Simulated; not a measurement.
**GeH2 (triplet): one geometry, many settings at a displaced geometry (v1)**

Aim: run GeH2 (triplet) at one geometry under a spread of methods and options, and see what each costs and gives.

Program: an electronic-structure code, Gaussian basis. Level of theory: the settings change from run to run. These are calculated values, not measurements.

28 further runs of the same task are left out: 2 for a mislabelled method, 10 that didn't finish, 16 set aside as unsound or not needed.

## Step 1: What is computed

The geometry is a PBE0/def2-TZVP stationary point (not a proven minimum) with its atoms shifted at random (size 0.040 Å). No spin-orbit coupling is included. The filled d shell of Ge may be among the frozen orbitals whatever the setting's name suggests; the logs give the count.

3 atoms, charge 0, spin multiplicity 3.

Atoms are counted from 1 here; the program's logs count them from 0.

Bond lengths: Ge1–H2 1.542 Å, Ge1–H3 1.518 Å. Angles: H2–Ge1–H3 118.3°.

## Step 2: BCCD(T) on ROHF/aug-cc-pVDZ

in.yaml reads:

```yaml
crystal:
  periodic: [false, false, false]
  atoms:
    - {symbol: Ge, position_ang: [-0.000625, -0.021152, 0.000876]}
    - {symbol: H, position_ang: [-0.001458, 0.732525, -1.344678]}
    - {symbol: H, position_ang: [0.046506, 0.791835, 1.281511]}
basis:
  gaussian: {orbitals: aug-cc-pVDZ}
magnetization: {spin_polarized: false, initial_magnetization: 2}
correlation: {method: bccd_t, electrons: valence, diis_vectors: 1}
scf: {omitted_lower_state_checks: [cluster_reference]}
```

On the command line:

```console
> dft run in.yaml --threads 1 --pin off --events-out ev --progress --plain --max-ram 2393MiB
```

Standard output, cut to the lines that bear on the results:

```text
Functional definition: HF
  name "HF"
  cite "Fock, Z. Phys. 61, 126 (1930) doi:10.1007/BF01340294"
  parent pbe
[...]
576 factors; integrals over basis functions are off by at most 6.9e-4 eV
[...]
mean field -56502.47970504 eV, -2076.4278304039 hartree, gradient 9.1e-7 eV, S^2 2.000000; 0 other end points of the search recorded, 0 dependent functions left out
9 core orbitals not correlated: weight in the atoms' cores, before any rotation towards them, 1.000 or more for the frozen orbitals, at most 0.000 for the correlated occupied ones
reference -56502.47970504 eV, -2076.4278304039 hartree; 9, 7 occupied and 36, 38 virtual orbitals, 576 factors
second order -2.55245605 eV of doubles, -0.03967709 eV of singles
cycle   1  -2.99472358 eV  change   -4.0e-1 eV  update   5.4e-2
[...]
cycle  11  -3.16838037 eV  change    1.3e-5 eV  update   1.0e-5
perturbative correction -0.09417535 eV, -0.0034608803 hartree
Total energy: -56505.74226076 eV, -2076.5477271153 hartree
Checks for a lower state left out: cluster_reference
```

Wall time 2.2 s (1 thread of Intel Xeon Platinum 8375C at 2.90GHz, shared host).

From the report: correlation -3.2626 eV; largest double amplitude 0.03.

## Step 3: BCCD(T) on UHF/cc-pVTZ

in.yaml reads:

```yaml
crystal:
  periodic: [false, false, false]
  atoms:
    - {symbol: Ge, position_ang: [-0.000625, -0.021152, 0.000876]}
    - {symbol: H, position_ang: [-0.001458, 0.732525, -1.344678]}
    - {symbol: H, position_ang: [0.046506, 0.791835, 1.281511]}
basis:
  gaussian: {orbitals: cc-pVTZ}
magnetization: {spin_polarized: true, initial_magnetization: 2}
hamiltonian: {pseudopotentials: {relativity: none}}
correlation: {method: bccd_t, electrons: outside_noble_gas}
```

Same command.

Standard output, cut to the lines that bear on the results:

```text
Functional definition: HF
  name "HF"
  cite "Fock, Z. Phys. 61, 126 (1930) doi:10.1007/BF01340294"
  parent pbe
[...]
433 factors; integrals over basis functions are off by at most 6.6e-4 eV
[...]
mean field -56504.48767950 eV, -2076.5016221043 hartree, gradient 3.1e-6 eV, S^2 2.006218; 0 other end points of the search recorded, 0 dependent functions left out
14 core orbitals not correlated: weight in the atoms' cores, before any rotation towards them, 0.999 or more for the frozen orbitals, at most 0.000 for the correlated occupied ones
reference -56504.48767950 eV, -2076.5016221043 hartree; 4, 2 occupied and 53, 55 virtual orbitals, 433 factors
second order -2.34345348 eV of doubles, -0.00000000 eV of singles
cycle   1  -2.73932411 eV  change   -4.0e-1 eV  update   5.0e-2
[...]
cycle  10  -2.89650556 eV  change   -3.7e-6 eV  update   3.9e-6
perturbative correction -0.07996974 eV, -0.0029388337 hartree
Total energy: -56507.46415479 eV, -2076.6110055538 hartree
```

Wall time 1.8 s (1 thread of Intel Xeon Platinum 8375C at 2.90GHz, shared host).

From the report: ⟨S²⟩ of the determinant 2.006 (pure triplet: 2.00); correlation -2.9765 eV; largest double amplitude 0.04.

## Step 4: NEVPT2(6,6)/cc-pVDZ

in.yaml reads:

```yaml
crystal:
  periodic: [false, false, false]
  atoms:
    - {symbol: Ge, position_ang: [-0.000625, -0.021152, 0.000876]}
    - {symbol: H, position_ang: [-0.001458, 0.732525, -1.344678]}
    - {symbol: H, position_ang: [0.046506, 0.791835, 1.281511]}
basis:
  gaussian: {orbitals: cc-pVDZ, point_charges: [{charge: -1.00, position_ang: [3.310, 0.555, -0.460]}]}
magnetization: {spin_polarized: false, initial_magnetization: 2}
correlation: {method: sc_nevpt2, electrons: outside_noble_gas, active_space: {window: {electrons: 6, orbitals: 6}}}
```

Launched as before.

Standard output:

```text
Functional definition: HF
  name "HF"
  cite "Fock, Z. Phys. 61, 126 (1930) doi:10.1007/BF01340294"
  parent pbe
  exchange = exact_x
  correlation = 0
413 factors; integrals over basis functions are off by at most 1.2e-3 eV
mean field evaluation 1: about -56501.9527 eV, gradient 7.4e0 eV
mean field evaluation 2: about -56501.9542 eV, gradient 7.4e0 eV
mean field evaluation 4: about -56502.5550 eV, gradient 7.5e-1 eV
mean field evaluation 8: about -56502.5625 eV, gradient 6.0e-4 eV
mean field -56502.56250477 eV, -2076.4308732378 hartree, gradient 2.0e-6 eV, S^2 2.000000; 0 other end points of the search recorded, 0 dependent functions left out
reference -56502.56250477 eV, -2076.4308732378 hartree; 18, 16 occupied and 19, 21 virtual orbitals, 413 factors
state -56503.42783819 eV, -2076.4626736545 hartree
state -56503.42783819 eV, -2076.4626736545 hartree; corrected -56504.60939375 eV, -2076.5060950204 hartree
Total energy: -56504.60939375 eV, -2076.5060950204 hartree
```

Run time: 0.81 s. Hardware: 1 thread of Intel Xeon Platinum 8375C at 2.90GHz, shared host.

From the report: 400 determinants; active occupations 1.98, 1.97, 1.00, 1.00, 0.03, 0.02.

## Step 5: CCSD on ROHF/cc-pVDZ

in.yaml reads:

```yaml
crystal:
  periodic: [false, false, false]
  atoms:
    - {symbol: Ge, position_ang: [-0.000625, -0.021152, 0.000876]}
    - {symbol: H, position_ang: [-0.001458, 0.732525, -1.344678]}
    - {symbol: H, position_ang: [0.046506, 0.791835, 1.281511]}
basis:
  gaussian: {orbitals: cc-pVDZ}
magnetization: {spin_polarized: false, initial_magnetization: 2}
correlation: {method: ccsd, electrons: valence}
```

The command is unchanged.

Standard output, cut to the lines that bear on the results:

```text
Functional definition: HF
  name "HF"
  cite "Fock, Z. Phys. 61, 126 (1930) doi:10.1007/BF01340294"
  parent pbe
[...]
413 factors; integrals over basis functions are off by at most 1.2e-3 eV
[...]
mean field -56502.45293146 eV, -2076.4268464930 hartree, gradient 2.2e-6 eV, S^2 2.000000; 0 other end points of the search recorded, 0 dependent functions left out
9 core orbitals not correlated: weight in the atoms' cores, before any rotation towards them, 1.000 or more for the frozen orbitals, at most 0.000 for the correlated occupied ones
reference -56502.45293146 eV, -2076.4268464930 hartree; 9, 7 occupied and 19, 21 virtual orbitals, 413 factors
second order -2.38500805 eV of doubles, -0.03970081 eV of singles
cycle   1  -2.80777307 eV  change   -3.8e-1 eV  update   5.2e-2
[...]
cycle   8  -2.98515700 eV  change   -6.0e-6 eV  update   1.7e-5
Total energy: -56505.43808846 eV, -2076.5365489893 hartree
```

Run time: 0.66 s. Hardware: 1 thread of Intel Xeon Platinum 8375C at 2.90GHz, shared host.

From the report: correlation -2.9852 eV; T1 0.012; largest double amplitude 0.05.

## Step 6: CCSD(T) on UHF/6-31G*

in.yaml reads:

```yaml
crystal:
  periodic: [false, false, false]
  atoms:
    - {symbol: Ge, position_ang: [-0.000625, -0.021152, 0.000876]}
    - {symbol: H, position_ang: [-0.001458, 0.732525, -1.344678]}
    - {symbol: H, position_ang: [0.046506, 0.791835, 1.281511]}
basis:
  gaussian: {orbitals: "6-31G*", fitting: {mean_field: def2-universal-jkfit}}
magnetization: {spin_polarized: true, initial_magnetization: 2}
correlation: {method: ccsd_t, electrons: all}
output: {forces: true}
```

Same command.

Standard output, cut to the lines that bear on the results:

```text
Functional definition: HF
  name "HF"
  cite "Fock, Z. Phys. 61, 126 (1930) doi:10.1007/BF01340294"
  parent pbe
[...]
302 factors; integrals over basis functions are off by at most 8.4e-2 eV
[...]
mean field -56495.45770521 eV, -2076.1697766698 hartree, gradient 1.6e-6 eV, S^2 2.004948; 0 other end points of the search recorded, 0 dependent functions left out
reference -56495.45770521 eV, -2076.1697766698 hartree; 18, 16 occupied and 21, 23 virtual orbitals, 302 factors
second order -7.73714240 eV of doubles, -0.00000000 eV of singles
cycle   1  -7.20481084 eV  change    5.3e-1 eV  update   7.0e-2
[...]
cycle  11  -7.57975821 eV  change   -5.7e-6 eV  update   2.6e-6
perturbative correction -0.14619521 eV, -0.0053725750 hartree
[...]
Total energy: -56503.18365863 eV, -2076.4537002211 hartree
Atom 0 at    -0.000625    -0.021152     0.000876 Å, force    -0.017709    -0.373443    -0.364088 eV/Å
Atom 1 at    -0.001458     0.732525    -1.344678 Å, force    -0.001636     0.064774    -0.204656 eV/Å
Atom 2 at     0.046506     0.791835     1.281511 Å, force     0.019345     0.308669     0.568744 eV/Å
Dipole moment:     0.000915     0.027387     0.004862 e Å
```

It took 9 s on 1 thread of Intel Xeon Platinum 8375C at 2.90GHz, shared host.

From the report: ⟨S²⟩ of the determinant 2.005 (pure triplet: 2.00); correlation -7.7260 eV; T1 0.008; largest double amplitude 0.04.

## Step 7: All runs side by side

```
                                      level         correlated  functions  energy (eV)    time
                BCCD(T) on ROHF/aug-cc-pVDZ            valence         54  -56505.7423   2.2 s
                     BCCD(T) on UHF/cc-pVTZ  outside noble gas         71  -56507.4642   1.8 s
NEVPT2(6,6)/cc-pVDZ (beside a point charge)  outside noble gas         37  -56504.6094  0.81 s
                       CCSD on ROHF/cc-pVDZ            valence         37  -56505.4381  0.66 s
                      CCSD(T) on UHF/6-31G*                all         39  -56503.1837     9 s
```

## Step 8: Outcome

| quantity | value |
| --- | --- |
| runs | 5 |
| quickest | CCSD on ROHF/cc-pVDZ, 0.66 s |
| slowest | CCSD(T) on UHF/6-31G*, 9 s |

Total energies in different bases, with other cores or another treatment of relativity can't be set against each other. CCSD(T) on UHF/6-31G* took 14 times as long as CCSD on ROHF/cc-pVDZ; the jobs differ in more than the method.
